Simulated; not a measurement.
# LaS: response to a displaced atom, part 2 of 2

Aim: deform LaS (atom 2 (S) moved by (0.000, 0.000, 0.200) Å) and compute stress, forces and field gradients with LAPW, PAW and all-electron datasets made for the crystal.

DFT PBE; a database cell (COD). «Crystal datasets» are all-electron PAW datasets made for this crystal.

## 5. Datasets made for this crystal

The COD entry's cell or inner coordinates are ideal or old and differ from later refinements, so a difference from it is no clean test against experiment.

The input, input.yaml:

```yaml
crystal:
  lattice:
    - [0.0, 2.921, 2.921]
    - [2.921, 0.0, 2.921]
    - [2.921, 2.921, 0.0]
  atoms:
    - { symbol: La, position: [0.0, 0.0, 0.0] }
    - { symbol: S, position: [0.5342348511, 0.5342348511, 0.4657651489] }
kpoints:
  mp_grid: { grid: [9, 9, 9] }
scf:
  occupations: { method: fermi_dirac, width: 0.03 }
hamiltonian:
  xc: pbe
  pseudopotentials: { kind: all_electron, datasets: crystal }
output:
  forces: true
  stress: true
  eigenvalues: true
  efg: { contact_densities: true }
```

The program printed:

```text
hamiltonian.pseudopotentials.datasets: crystal makes datasets for this crystal and solves the spheres of its atoms anew in each pass: cutoff 280.0 eV, the density's 1120.0 eV; for an error of 0.50 meV an atom under PBE, 1.0 meV for the cell; an energy difference from a run of another recipe may be off by several times the error for the cell, under r2SCAN by more, where some 0.1 meV an atom stays at smaller errors; S in spheres of 1.344 Å, 6 of its electrons in bands; La in spheres of 1.376 Å, 11 of its electrons in bands
band count auto-derived: 22 (N_el = 17.0; filled up to band 9; 13 by the electrons, moments and atoms)
La: output.efg is read without spin–orbit coupling, which moves field gradients at and beside such atoms by some per cent and up to a factor of two; PAW files take it under magnetization.noncollinear and magnetization.spin_orbit
Engine: dft
Pseudopotentials: kind: all_electron
Pseudopotential: La, paw, valence charge 11, recommended cutoff 280 eV (normal), Koelling and Harmon's equation, gaussian nucleus
Pseudopotential: S, paw, valence charge 6, recommended cutoff 280 eV (normal), Koelling and Harmon's equation, gaussian nucleus
Functional definition: PBE
  parameter kappa = 0.804
  parameter beta = 0.06672455060314922
  exchange = pbe_x(kappa = kappa, mu = beta*pi^2/3)
  correlation = pbe_c(beta = beta)
Crystal: 2 atoms, lattice volume = 49.845 Å³
Basis set: ecut = 280 eV, 531 PW (Γ), exchange–correlation on 48×48×48 points (8 copies of the dense FFT grid, shifted against one another)
Bands: 22, of which v1, the nominal top of the filled ones, is band 9 counted from 1 (8 counted from 0)
Symmetry: 8 space group operations
Space group: I4mm (ITA 107), of the structure as read, at distance tolerance 3.7e-5 Å
k-points: 75 of 729 (time reversal used)
Non-local potential: La, projectors of the file, l = 0: 2, l = 1: 2, l = 2: 1, l = 3: 2
Non-local potential: S, projectors of the file, l = 0: 1, l = 1: 1, l = 2: 2
PAW form: soft (Blöchl's): semilocal exchange-correlation on the pseudo side does not see the compensation charge
PAW one-centre angular grid: La, 590 points (default); XC on its mesh's 1849 points in the sphere
PAW one-centre angular grid: S, 110 points (default); XC on its mesh's 1981 points in the sphere
Initial density: superposition of atomic densities (neutral atoms: chi_scale 0, normalization atom)
Initial wavefunctions: pseudopotential atomic-orbital guess
Functional: x = pbe(κ = 0.804, μ = 0.2195149727645171), c = pbe(β = 0.06672455060314922)
iter 1 solved again at ethr=4.31e-3 eV; its pass at ethr=1.00e-1 eV (dr2=7.32e-1 eV) is discarded
SCF iter   1: F=—  HF=-241975.242702 eV  |F-HF|=—  |Δ(HF+E_count)|=         —  Δρ=2.62e-2  dr2=6.80e-1  ethr=4.31e-3  ⟨swp⟩=2.4  Hψ=10123  notcnv=0
preconditioner: auto → Kerker (q_TF=auto, 2.280 Å⁻¹)  [metal: Δε(μ)=0.022 eV  Ē_g=13.575 eV  σ=0.030 eV  W_gap=0.18  n_scr=14 (ndim 8)  ℏωp=20.4 eV  f_vac=0.000  D(μ)=1.36/eV (n_scr^D=14)]
SCF iter   2: F=—  HF=-241975.127977 eV  |F-HF|=—  |Δ(HF+E_count)|=   1.15e-1  Δρ=1.52e-2  dr2=2.10e-1  ethr=4.00e-3  ⟨swp⟩=2.0  Hψ=3300  notcnv=0
iter 3 solved again at ethr=7.48e-5 eV; its pass at ethr=1.23e-3 eV (dr2=1.27e-2 eV) is discarded
SCF iter   3: F=—  HF=-241975.085998 eV  |F-HF|=—  |Δ(HF+E_count)|=   4.20e-2  Δρ=4.99e-3  dr2=1.28e-2  ethr=7.48e-5  ⟨swp⟩=2.3  Hψ=7533  notcnv=0  defer=6
SCF iter   4: F=—  HF=-241975.087518 eV  |F-HF|=—  |Δ(HF+E_count)|=   1.52e-3  Δρ=9.25e-4  dr2=6.10e-4  ethr=7.48e-5  ⟨swp⟩=2.1  Hψ=3306  notcnv=0  defer=7
SCF iter   5: F=—  HF=-241975.088047 eV  |F-HF|=—  |Δ(HF+E_count)|=   5.29e-4  Δρ=3.39e-4  dr2=6.94e-5  ethr=3.59e-6  ⟨swp⟩=2.8  Hψ=3594  notcnv=0  defer=8
SCF iter   6: F=—  HF=-241975.088067 eV  |F-HF|=—  |Δ(HF+E_count)|=   2.00e-5  Δρ=1.25e-4  dr2=1.15e-5  ethr=4.08e-7  ⟨swp⟩=2.1  Hψ=2322  notcnv=0  defer=2
SCF iter   7: F=—  HF=-241975.088071 eV  |F-HF|=—  |Δ(HF+E_count)|=   3.64e-6  Δρ=5.79e-5  dr2=1.58e-6  ethr=6.75e-8  ⟨swp⟩=3.0  Hψ=2563  notcnv=0  defer=3
SCF iter   8: F=—  HF=-241975.088071 eV  |F-HF|=—  |Δ(HF+E_count)|=   3.66e-7  Δρ=1.94e-5  dr2=1.61e-7  ethr=9.30e-9  ⟨swp⟩=2.9  Hψ=2469  notcnv=0  defer=2
SCF iter   9: F=-241975.088071 eV  HF=-241975.088071 eV  |F-HF|=7.57e-9  |Δ(HF+E_count)|=   3.84e-9  Δρ=4.47e-6  dr2=1.30e-8  ethr=9.49e-10  ⟨swp⟩=3.0  Hψ=2564  notcnv=0
SCF 1 converged in 9 iterations: F = -241975.088071 eV  dr2 = 1.30e-8
  Residual-converged pass: ⟨swp⟩=4.2  Hψ=3552  notcnv=0  max |occ|·‖R‖ = 5.1e-6 eV (tolerance 5.3e-6 eV)  dr2=1.51e-8  dr2_onsite=2.88e-8  max |Δocc| = 1.9e-9
SCF converged after 9 iterations
Free energy (F): -241975.088071 eV
Harris-Foulkes:  -241975.088071 eV  (|F-HF|=7.57e-9)
Internal energy: -241975.084809 eV  (E = F + TS)
E sigma→0 (E₀):  -241975.086440 eV
Entropy (-TS):   -0.003261 eV (-1.631 meV/atom)
Past the cutoff: the bands carry plane waves up to 1.75 times it, of which those up to 1.5 times it add -0.000102 eV an atom, each by itself; the spheres take 0.000076 eV an atom off the energy for waves past 1.75 times it
By the cutoff:   a pressure is off by up to 0.005 GPa (1.2 times the spheres' own share and the shells' term, over an atom's volume, and 0.004 GPa: a bound that held against runs at twice the plane waves)
Past the cutoffs: a stress includes 0.0003 GPa for waves and charges beyond them, in addition to the slope of what the spheres take
In the spheres:  the bands' charges fall short by 4.5e-6 e at most (sound up to 1e-3)
Fermi energy:    14.399614 eV
--- Per-component energies (eV) ---
  The terms above E_closure are by the made datasets' own strengths, without shells solved beside the bands.
--- Forces (eV/Å), atoms counted from 1 ---
  atom   1  La     0.00000000    -0.00000000     1.38205908
  atom   2  S     -0.00000000     0.00000000    -1.38210706
  max |Σ_I F_I| component: 4.80e-5 eV/Å
--- Stress (GPa, compression-positive) ---
        1.813037       0.000000       0.000000
        0.000000       1.813037       0.000000
        0.000000       0.000000       5.346160
  P = ⅓ Tr σ = 2.9907 GPa (29.907 kbar)
--- PAW observables at the nuclei: V_zz in 10²¹ V/m², potentials from the cell's mean, atoms counted from 1 ---
  atom   1  La V_zz =    -1.071981   η = 0.0000   by run symmetry: allowed
            electrostatic potential = -9876.539460 V   contact ρ = 2246630.647420 e/Å³
  atom   2  S  V_zz =    -0.619829   η = 0.0000   by run symmetry: allowed
            electrostatic potential = -1638.266587 V   contact ρ = 19783.713527 e/Å³
--- Band table (eV; the first three rows and the last of 75) ---
  k-point 0: bands = ["-18.6196", "-2.2101", "-2.1243", "-2.1243", "0.5115", "11.0048", "11.0048", "11.0183", "14.6373", "14.7210", "14.7210", "15.6058", "15.7086", "15.7393", "15.9138", "16.4640", "16.4640", "16.4690", "16.9359", "16.9359"]
  k-point 1: bands = ["-18.6103", "-2.3833", "-2.1637", "-2.1317", "0.7450", "10.5509", "10.7890", "10.8935", "14.5597", "14.8067", "14.8314", "15.8718", "15.8826", "15.9561", "16.3888", "16.4646", "16.5090", "16.5106", "17.0509", "17.1736"]
  k-point 2: bands = ["-18.5866", "-2.7988", "-2.1865", "-2.1503", "1.2400", "9.7979", "10.3330", "10.4220", "14.5798", "15.2112", "15.2150", "16.1228", "16.1464", "16.2189", "16.4694", "16.6363", "16.6475", "16.8889", "17.8071", "18.0961"]
  k-point 74: bands = ["-18.5144", "-2.9554", "-2.4983", "-2.3941", "0.8099", "10.7527", "10.8061", "10.9068", "12.8866", "15.9771", "16.0736", "16.2254", "16.2310", "16.3787", "16.5375", "16.7090", "17.5632", "18.1608", "18.7690", "18.8138"]
```

Wall time 20 s (1 thread, shared host).

Read from it: pressure 2.99 GPa; no gap; largest force 1.382 eV/Å; Vzz La1 -1.07 (η = 0.00), S2 -0.62 (η = 0.00) (10²¹ V/m²).

## 6. Stress and forces compared

Stress (GPa, compression positive):

| method | xx | yy | zz | yz | xz | xy |
| --- | --- | --- | --- | --- | --- | --- |
| LAPW | 1.81 | 1.81 | 5.35 | 0.00 | 0.00 | 0.00 |
| PAW | 1.78 | 1.78 | 5.31 | 0.00 | 0.00 | 0.00 |
| crystal datasets | 1.81 | 1.81 | 5.35 | 0.00 | 0.00 | 0.00 |

Forces (eV/Å):

| atom | LAPW x | LAPW y | LAPW z | PAW x | PAW y | PAW z | crystal datasets x | crystal datasets y | crystal datasets z |
| --- | --- | --- | --- | --- | --- | --- | --- | --- | --- |
| La1 | 0.000 | 0.000 | 1.382 | 0.000 | 0.000 | 1.382 | 0.000 | 0.000 | 1.382 |
| S2 | 0.000 | 0.000 | -1.382 | 0.000 | 0.000 | -1.382 | 0.000 | 0.000 | -1.382 |

| method | pressure (GPa) | largest force (eV/Å) | Vzz La1 (10²¹ V/m²) | Vzz S2 (10²¹ V/m²) | SCF cycles, all passes | time |
| --- | --- | --- | --- | --- | --- | --- |
| LAPW | 2.99 | 1.382 | – | – | 10 | 26 s |
| PAW | 2.96 | 1.382 | -1.05 | -0.62 | 6 | 5.6 s |
| crystal datasets | 2.99 | 1.382 | -1.07 | -0.62 | 9 | 20 s |

## 7. Outcome

The summary covers parts 1 to 2.

| quantity | value |
| --- | --- |
| pressure | LAPW 2.99, PAW 2.96, crystal datasets 2.99 GPa |
| largest shear or deviatoric stress (LAPW) | 2.35 GPa |
| force on S2 along the move | -1.382 eV/Å |

What this shows: S2 feels a force against its move, a stiffness of 6.91 eV/Å² with all periodic images moving together. No run of the undeformed cell stands beside it, so the pressure holds what the given cell had before the change. PAW: stress within 0.03 GPa of LAPW, forces within 1 meV/Å. Crystal datasets: stress within 0.01 GPa of LAPW, forces within 1 meV/Å. Spin-orbit coupling is left out, though the cell holds La; in elements this heavy it can shift bands and gaps by tenths of an eV. 
